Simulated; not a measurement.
# SiWSN2: from a guess to a relaxed structure

The task: take a trial cell of SiWSN2 to zero force and stress.

Program: an electronic-structure code. Level of theory: DFT PBE, scalar-relativistic, plane waves, PAW. These are calculated values, not measurements.

1 further run of the same task is left out (set aside as unsound or not needed).

**1. The system as given**

Symmetry: P4/mmm, No. 123, tetragonal system. The conventional cell has a = 4.166 Å, b = 4.166 Å, c = 4.296 Å, α = 90.00°, β = 90.00°, γ = 90.00°. Si (site symmetry 4/mmm) is surrounded by 4 N at 2.08 Å and 2 W at 2.15 Å. Around W (site symmetry 4/mmm) lie 2 Si at 2.15 Å and 4 S at 2.95 Å. Around S (site symmetry 4/mmm) lie 4 W at 2.95 Å and 8 N at 2.99 Å. N (site symmetry mmm) is surrounded by 2 Si at 2.08 Å.

Coordinates:

```
CELL_PARAMETERS angstrom
4.16558 0.00000 0.00000
0.00000 4.16558 0.00000
0.00000 0.00000 4.29577
ATOMIC_POSITIONS crystal
Si 0.50000 0.50000 0.50000
W 0.50000 0.50000 0.00000
S 0.00000 0.00000 0.00000
N 0.50000 0.00000 0.50000
N 0.00000 0.50000 0.50000
```

A structure generator made this guess: species swapped into a database cell of CsHgBrCl2 (P4/mmm, No. 123), with S on the Cs sites, Si on the Hg sites, W on the Br sites and N on the Cl sites. Its size is a rough estimate.

**2. A first look at the guess**

Input file input.yaml:

```yaml
crystal:
  lattice:
    - [4.16557759, 0.0, 0.0]
    - [0.0, 4.16557759, 0.0]
    - [0.0, 0.0, 4.29576863]
  atoms:
    - { symbol: Si, position: [0.5, 0.5, 0.5] }
    - { symbol: W, position: [0.5, 0.5, 0.0] }
    - { symbol: S, position: [0.0, 0.0, 0.0] }
    - { symbol: "N", position: [0.5, 0.0, 0.5] }
    - { symbol: "N", position: [0.0, 0.5, 0.5] }
basis:
  ecutwfc: 420
kpoints:
  mp_grid: { grid: [4, 4, 4] }
hamiltonian:
  xc: pbe
scf:
  occupations: { method: gaussian, width: 0.1 }
  lower_state_search: "off"
output:
  forces: true
  stress: true
  eigenvalues: true
```

Started as:

```sh
$ dft run input.yaml --threads 1 --pin off --max-ram 2048MiB --backend cpu --events-out ev --progress --plain --runs-dir out
```

Log, shortened:

```text
Warning: RAYON_NUM_THREADS=1 ignored (pool sized by the plan → 1); use --threads N
[...]
Pseudopotentials: kind: paw
Pseudopotential: Si, paw, valence charge 4, recommended cutoff 420 eV (normal), Si.paw
Pseudopotential: W, paw, valence charge 14, recommended cutoff 420 eV (normal), W.paw
Pseudopotential: S, paw, valence charge 6, recommended cutoff 420 eV (normal), S.paw
Pseudopotential: N, paw, valence charge 5, recommended cutoff 420 eV (normal), N.paw
Functional definition: PBE
[...]
Crystal: 5 atoms, lattice volume = 74.540 Å³
Basis set: ecut = 420 eV, 1399 PW (Γ), exchange–correlation on 60×60×60 points (8 copies of the dense FFT grid, shifted against one another)
[...]
SCF converged after 8 iterations
Free energy (F): -12678.913130 eV
[...]
E sigma→0 (E₀):  -12678.886706 eV
Entropy (-TS):   -0.052848 eV (-10.570 meV/atom)
Fermi energy:    9.105422 eV
[...]
--- Forces (eV/Å), atoms counted from 1 ---
  atom   1  Si     0.00000000    -0.00000000     0.00000000
  atom   2  W      0.00000000     0.00000000     0.00000000
  atom   3  S     -0.00000000    -0.00000000     0.00000000
  atom   4  N      0.00000000     0.00000000     0.00000000
  atom   5  N      0.00000000    -0.00000000     0.00000000
[...]
--- Stress (GPa, compression-positive) ---
      -31.744310       0.000000       0.000000
        0.000000     -31.744310       0.000000
        0.000000       0.000000      44.633256
  P = ⅓ Tr σ = -6.2851 GPa (-62.851 kbar)
--- Band table (eV; the first three rows and the last of 18) ---
[... band rows left out ...]
[...]
```

It took 2.7 s on 1 thread of Arm Neoverse V1, shared host; peak memory 0.34 GiB.

From the probe: pressure -6.3 GPa, largest force 0.00 eV/Å, gap on this mesh none (metal). The relaxation goes to the converged mesh at once.

**3. Final relaxation**

Input file input.yaml:

```yaml
crystal:
  lattice:
    - [4.16557759, 0.0, 0.0]
    - [0.0, 4.16557759, 0.0]
    - [0.0, 0.0, 4.29576863]
  atoms:
    - { symbol: Si, position: [0.5, 0.5, 0.5] }
    - { symbol: W, position: [0.5, 0.5, 0.0], spin: 0.77 }
    - { symbol: S, position: [0.0, 0.0, 0.0], spin: 0.37 }
    - { symbol: "N", position: [0.5, 0.0, 0.5], spin: 0.57 }
    - { symbol: "N", position: [0.0, 0.5, 0.5], spin: 0.57 }
basis:
  ecutwfc: 420
kpoints:
  mp_grid: { grid: [10, 10, 10] }
hamiltonian:
  xc: pbe
scf:
  occupations: { method: gaussian, width: 0.1 }
output:
  forces: true
  stress: true
  eigenvalues: true
  populations: true
  write_density: true
  write_potential: true
  elf: true
  volumetric_format: npy
magnetization:
  spin_polarized: true
relax:
  adjacent_minimum: "off"
  f_tol: 0.01
  max_steps: 80
  cell: { stress_tol: 0.05 }
```

Started as:

```sh
$ dft run input.yaml --threads 1 --pin off --max-ram 2048MiB --backend cpu --events-out ev --progress --plain --runs-dir out
```

Log:

```text
Warning: RAYON_NUM_THREADS=1 ignored (pool sized by the plan → 1); use --threads N
Engine: dft, aarch64-unknown-linux-gnu
Pseudopotentials: kind: paw
Pseudopotential: Si, paw, valence charge 4, recommended cutoff 420 eV (normal), Si.paw
Pseudopotential: W, paw, valence charge 14, recommended cutoff 420 eV (normal), W.paw
Pseudopotential: S, paw, valence charge 6, recommended cutoff 420 eV (normal), S.paw
Pseudopotential: N, paw, valence charge 5, recommended cutoff 420 eV (normal), N.paw
Functional definition: PBE
  parameter kappa = 0.804
  parameter beta = 0.06672455060314922
  exchange = pbe_x(kappa = kappa, mu = beta*pi^2/3)
  correlation = pbe_c(beta = beta)
Crystal: 5 atoms, lattice volume = 74.540 Å³
Basis set: ecut = 420 eV, 1399 PW (Γ), exchange–correlation on 60×60×60 points (8 copies of the dense FFT grid, shifted against one another)
Bands: 24, of which v1, the nominal top of the filled ones, is band 17 counted from 1 (16 counted from 0)
Symmetry: 16 space group operations
Space group: P4/mmm (ITA 123), of the structure as read, at distance tolerance 4.2e-5 Å
Magnetic group: BNS 123.339 (UNI 999), of the structure as read, at distance tolerance 4.2e-5 Å
k-points: 126 of 1000
Non-local potential: Si, projectors of the file, l = 0: 2, l = 1: 2, l = 2: 2
Non-local potential: W, projectors of the file, l = 0: 3, l = 1: 2, l = 2: 2, l = 3: 1
Non-local potential: S, projectors of the file, l = 0: 2, l = 1: 2, l = 2: 2
Non-local potential: N, projectors of the file, l = 0: 2, l = 1: 2, l = 2: 1
PAW form: soft (Blöchl's): semilocal exchange-correlation on the pseudo side does not see the compensation charge
PAW one-centre angular grid: Si, 110 points (default); XC on 64 Gauss nodes
PAW one-centre angular grid: W, 590 points (default); XC on 64 Gauss nodes
PAW one-centre angular grid: S, 110 points (default); XC on 64 Gauss nodes
PAW one-centre angular grid: N, 110 points (default); XC on 64 Gauss nodes
Initial density: superposition of atomic densities (chi_scale 0.1, normalization cell, long waves kept (reshape's long-wave potential 0.04 eV rms))
Starting moments: Σ|m| = 2.28 μB on 4 of 5 sites
Initial wavefunctions: pseudopotential atomic-orbital guess
Functional: x = pbe(κ = 0.804, μ = 0.2195149727645171), c = pbe(β = 0.06672455060314922)
SCF iter   1: F=—  HF=-12678.473749 eV  |F-HF|=—  |Δ(HF+E_count)|=         —  Δρ=3.18e-2 (↑2.99e-2 ↓3.18e-2)  dr2=2.99e0  dr2_m=1.00e-1  M=1.945 μB ∫|m|=1.948 μB  β_m=0.30  ethr=3.10e-3  ⟨swp⟩=5.9  Hψ=30722  notcnv=0
Mixer restart at iter 1: flushing history
preconditioner: auto → Kerker (q_TF=auto, 2.394 Å⁻¹)  [metal: Δε(μ)=0.004 eV  Ē_g=7.864 eV  σ=0.100 eV  W_gap=0.02  n_scr=18 (ndim 8)  ℏωp=21.9 eV  f_vac=0.000  D(μ)=5.15/eV (n_scr^D=56)]
spin=Collinear: Kerker preconditioning applied to the charge; magnetization (m = ρ↑ − ρ↓) channel mixes plain (no charge-response kernel on spin).
SCF iter   2: F=—  HF=-12678.477375 eV  |F-HF|=—  |Δ(HF+E_count)|=   3.63e-3  Δρ=2.31e-2 (↑2.26e-2 ↓2.31e-2)  dr2=1.53e0  dr2_m=8.02e-2  M=2.020 μB ∫|m|=2.021 μB  β_m=0.65  ethr=3.10e-3  ⟨swp⟩=2.0  Hψ=8815  notcnv=0  defer=177
SCF iter   3: F=—  HF=-12679.130074 eV  |F-HF|=—  |Δ(HF+E_count)|=   6.53e-1  Δρ=7.22e-3 (↑7.22e-3 ↓5.68e-3)  dr2=1.12e-1  dr2_m=1.53e-2  M=2.201 μB ∫|m|=2.202 μB  β_m=0.80  ethr=3.10e-3  ⟨swp⟩=2.8  Hψ=11560  notcnv=0  defer=236
SCF iter   4: F=—  HF=-12679.136746 eV  |F-HF|=—  |Δ(HF+E_count)|=         —  Δρ=6.15e-3 (↑4.74e-3 ↓6.15e-3)  dr2=9.27e-3  dr2_m=1.74e-2  M=2.493 μB ∫|m|=2.495 μB  β_m=0.80  ethr=3.29e-4  ⟨swp⟩=2.6  Hψ=12171  notcnv=0  defer=224
Mixer restart at iter 4: flushing history
SCF iter   5: F=—  HF=-12679.154271 eV  |F-HF|=—  |Δ(HF+E_count)|=   1.75e-2  Δρ=3.67e-3 (↑3.06e-3 ↓3.67e-3)  dr2=5.08e-3  dr2_m=6.96e-3  M=2.588 μB ∫|m|=2.590 μB  β_m=0.90  ethr=2.73e-5  ⟨swp⟩=2.0  Hψ=9220  notcnv=0  defer=226
[... 37 lines left out ...]
[... 20 lines left out ...]
relax step   2: F+E_penalty+E_count = -12681.00771103 eV  Δ(F+E_penalty+E_count) = -1.833e0 eV  max|allowed force component| = 1.505e-28 eV/Å  Δτ_max = 0.0000 Å  P = -7.749 GPa  Ω = 73.181 Å³  energy of the carried Pulay correction = +1.988e-3 eV  (10 SCF iters, dr2 threshold 5.00e-7 eV, accepted)
[... 60 lines left out ...]
relax step   5: F+E_penalty+E_count = -12685.31053369 eV  Δ(F+E_penalty+E_count) = -8.432e-1 eV  max|allowed force component| = 1.073e-29 eV/Å  Δτ_max = 0.0000 Å  P = +9.410 GPa  Ω = 60.194 Å³  energy of the carried Pulay correction = +2.443e-2 eV  (12 SCF iters, dr2 threshold 5.00e-7 eV, accepted)
[... 95 lines left out ...]
relax step  10: F+E_penalty+E_count = -12685.93978970 eV  Δ(F+E_penalty+E_count) = -2.119e-1 eV  max|allowed force component| = 2.398e-29 eV/Å  Δτ_max = 0.0000 Å  P = +2.724 GPa  Ω = 65.109 Å³  stress off target by 8.05e0 GPa  SCF on the basis re-selected at this cell (its energy is not comparable with the rows above)  (12 SCF iters)
[... 76 lines left out ...]
relax step  15: F+E_penalty+E_count = -12686.05100022 eV  Δ(F+E_penalty+E_count) = -1.470e-2 eV  max|allowed force component| = 2.414e-29 eV/Å  Δτ_max = 0.0000 Å  P = +0.285 GPa  Ω = 68.972 Å³  stress off target by 6.39e-1 GPa  SCF on the basis re-selected at this cell (its energy is not comparable with the rows above)  (10 SCF iters)
[... 40 lines left out ...]
relax step  18: F+E_penalty+E_count = -12686.05212743 eV  Δ(F+E_penalty+E_count) = -9.970e-4 eV  max|allowed force component| = 1.548e-29 eV/Å  Δτ_max = 0.0000 Å  P = +0.000 GPa  Ω = 69.480 Å³  stress off target by 3.26e-2 GPa  SCF on the basis re-selected at this cell (its energy is not comparable with the rows above)  (9 SCF iters)
[... 1 line left out ...]
SCF converged after 9 iterations
Magnetization: -1.1101 μB (16.4449 up, 17.5551 down)
Absolute magnetization: 1.1756 μB (∫|ρ↑−ρ↓|, with the PAW one-centre terms)
Spin contamination: 0.0129 ħ² per cell (⟨S²⟩ above its minimum at these occupations)
Per-site moments (μB) at R_I (Å): [(0.0019566723331091948, 0.7046173297156184), (-0.5718795953532888, 0.9964793839669422), (0.02105253544111514, 0.9964793839669422), (-0.08149915096795808, 0.7046173297156184), (-0.0814991509679581, 0.7046173297156185)]
Free energy (F): -12686.052127 eV
Harris-Foulkes:  -12686.052127 eV  (|F-HF|=5.46e-12)
Internal energy: -12686.031707 eV  (E = F + TS)
E sigma→0 (E₀):  -12686.041917 eV
Entropy (-TS):   -0.020420 eV (-4.084 meV/atom)
Fermi energy:    10.302973 eV
--- Per-component energies (eV) ---
  E_band       = -196.941519
  E_kinetic    = 861.615888
  E_local      = -1612.628804  (includes V_loc(G=0)·N_el)
  E_nonlocal   = 148.233061
  E_hartree    = 549.809553
  E_xc         = -536.812664
  E_vxc        = -522.476381  (∫ρ·V_xc dr)
  E_paw        = -9930.583949  (= ΣΔE_a)
  E_vpaw       = -171.304472  (= ΣTr[D̂ρ^β])
  E_aug_tail   = 0.000106  (compensation charges beyond the density's cutoff)
  E_ewald      = -2165.664898
  E_smearing   = -0.020420  (= −TS)
  E_closure    = 0.000000  (closes the sum)
  Σ components = -12686.052127   (vs F -12686.052127, Δ=0.00e0)
--- Forces (eV/Å), atoms counted from 1 ---
  atom   1  Si     0.00000000     0.00000000     0.00000000
  atom   2  W     -0.00000000    -0.00000000     0.00000000
  atom   3  S      0.00000000     0.00000000     0.00000000
  atom   4  N      0.00000000     0.00000000     0.00000000
  atom   5  N      0.00000000    -0.00000000     0.00000000
  max |Σ_I F_I| component: 1.73e-29 eV/Å
--- Stress (GPa, compression-positive) ---
       -0.016065       0.000000       0.000000
        0.000000      -0.016065       0.000000
        0.000000       0.000000       0.032650
  P = ⅓ Tr σ = 0.0002 GPa (0.002 kbar)
--- Band table (eV; the first three rows and the last of 252) ---
[... band rows left out ...]
--- Relaxed structure (15 steps of the walk, 15 accepted, 3 SCFs on fresh bases) ---
  F+E_penalty+E_count = -12686.05212743 eV   max|allowed force component| = 1.548e-29 eV/Å   (the final SCF, on the basis selected at the relaxed cell)
  cell:  # Å, volume = 69.4805 Å³
    - [3.416326447106029, -1.429705312837853e-33, 0.0]
    - [-1.5250190003603766e-33, 3.4163264471060284, 0.0]
    - [0.0, 0.0, 5.953111378430035]
  atoms:
    - { symbol: Si, position: [0.5, 0.5, 0.49999999999999994] }
    - { symbol: W, position: [0.5, 0.5, 0.0] }
    - { symbol: S, position: [-3.5911466599863127e-34, 5.3277925723440395e-37, 0.0] }
    - { symbol: N, position: [0.5, 4.703526537993429e-35, 0.49999999999999994] }
    - { symbol: N, position: [-3.5059019788288086e-35, 0.5, 0.49999999999999994] }
--- Löwdin populations: 5 sites ---
  site symbol       q [e]    m [muB]
     0     Si      2.7958     0.0152
     1      W     13.5801    -0.9249
     2      S      6.0375     0.0482
     3      N      5.6175    -0.1181
     4      N      5.6175    -0.1181
  spilling = 0.010343 (of n_electrons = 34.000000)
```

Run time: 13 min. Hardware: 1 thread of Arm Neoverse V1, shared host; peak memory 0.61 GiB.

Step by step:

```
step  energy from step 1 (eV/cell)  largest force component (eV/Å)  pressure (GPa)  volume (Å³)
   1                        0.0000                          0.0000           -3.39        74.54
   2                       -1.8332                          0.0000           -7.75        73.18
   3                       -3.7320                          0.0000           -8.52        68.47
   4                       -5.2928                          0.0000           -2.89        63.40
   5                       -6.1360                          0.0000            9.41        60.19
   6                       -6.4333                          0.0000            4.17        62.55
   7                       -6.5491                          0.0000            0.27        64.74
   8                       -6.5534                          0.0000            0.44        64.98
   9                       -6.5534                          0.0000            0.01        65.11
  10                       -6.7653                          0.0000            2.72        65.11
  11                       -6.8381                          0.0000            1.25        66.88
  12                       -6.8612                          0.0000            0.41        68.42
  13                       -6.8619                          0.0000            0.05        68.90
  14                       -6.8618                          0.0000            0.00        68.97
  15                       -6.8765                          0.0000            0.28        68.97
  16                       -6.8767                          0.0000            0.05        69.40
  17                       -6.8766                          0.0000            0.00        69.48
  18                       -6.8776                          0.0000            0.00        69.48
```

Step 1 is the start. Steps 10, 15, 18 each repeat the geometry before them on a plane-wave basis chosen anew, so the energy can jump there without any move.

|  | before | after | change |
| --- | --- | --- | --- |
| a (Å) | 4.166 | 3.416 | -18.0 % |
| b (Å) | 4.166 | 3.416 | -18.0 % |
| c (Å) | 4.296 | 5.953 | +38.6 % |
| volume (Å³/atom) | 14.91 | 13.90 | -6.8 % |
| shortest distance (Å) | 2.083 | 1.708 | -18.0 % |
| space group (0.01 Å) | P4/mmm | P4/mmm | same |

Forces and stress were held to the start's 16 operations: a distortion of lower symmetry was not tested.

Site by site:

```tsv
atom	moment in the atom's sphere (μB)	Löwdin electrons
Si1	0.00	2.80
W2	-0.57	13.58
S3	0.02	6.04
N4	-0.08	5.62
N5	-0.08	5.62
```

The Löwdin counts miss 0.35 of the 34 electrons, which the atomic orbitals do not span, so they are no charges.

Density in a lattice plane of the grid's cell (edges 3.42 and 5.95 Å, at 0.500 of the third edge), which holds Si and W and N.

Values in e/Å³, 12 rows by 6 columns:
```
0.16 0.26 2.16 4.60 2.16 0.26
0.09 0.13 0.38 0.78 0.38 0.13
0.08 0.10 0.17 0.25 0.17 0.10
0.32 0.24 0.21 0.25 0.21 0.24
2.29 1.09 0.41 0.19 0.41 1.09
3.58 2.25 0.52 0.06 0.52 2.25
2.29 1.09 0.41 0.19 0.41 1.09
0.32 0.24 0.21 0.25 0.21 0.24
0.08 0.10 0.17 0.25 0.17 0.10
0.09 0.13 0.38 0.78 0.38 0.13
0.16 0.26 2.16 4.60 2.16 0.26
0.20 0.36 4.14 3.57 4.14 0.36
```
Columns run along the first of these edges and rows up along the second, over one cell in 6 and 12 even steps from the bottom left corner. Atoms in the plane (fractional): Si at (0.50, 0.50), W at (0.50, 0.00), N at (1.00, 0.50).

ELF in the same plane.

Ten even steps from '0' (0.00) to '9' (0.89):
```
22126753576212
21124678764211
11112455542111
00112344432110
11112455542111
43223456543223
88754445444578
99986422246899
47998311138997
04998315138994
47998311138997
99986422246899
88754445444578
43223456543223
11112455542111
00112344432110
11112455542111
21124678764211
22126753576212
22137720277312
```
Columns run along the first of these edges and rows up along the second, over one cell in 14 and 20 even steps from the bottom left corner. Atoms in the plane (fractional): Si at (0.50, 0.50), W at (0.50, 0.00), N at (1.00, 0.50).

Both are smooth fields of the valence electrons: close to the nuclei they are not physical.

Spin density (up less down) in a lattice plane of the grid's cell (edges 3.42 and 5.95 Å, at 0.500 of the third edge), which holds Si and W and N.

Values in e/Å³, 12 rows by 6 columns:
```
 0.00 -0.03 -0.20 -0.10 -0.20 -0.03
 0.00 -0.02 -0.07 -0.05 -0.07 -0.02
 0.00  0.00 -0.01 -0.01 -0.01  0.00
-0.01  0.00  0.00  0.00  0.00  0.00
-0.10 -0.02  0.00  0.00  0.00 -0.02
-0.09 -0.01  0.00  0.00  0.00 -0.01
-0.10 -0.02  0.00  0.00  0.00 -0.02
-0.01  0.00  0.00  0.00  0.00  0.00
 0.00  0.00 -0.01 -0.01 -0.01  0.00
 0.00 -0.02 -0.07 -0.05 -0.07 -0.02
 0.00 -0.03 -0.20 -0.10 -0.20 -0.03
 0.00 -0.02 -0.08 -0.10 -0.08 -0.02
```
Columns run along the first of these edges and rows up along the second, over one cell in 6 and 12 even steps from the bottom left corner. Atoms in the plane (fractional): Si at (0.50, 0.50), W at (0.50, 0.00), N at (1.00, 0.50).

The highest ELF values outside the cores: 0.89 on the N–Si line, 0.8 Å from N; 0.84 in the shell around S, 0.8 Å from S; 0.59 on the Si–W line, 1.2 Å from Si.

[end of part 1 of 3]
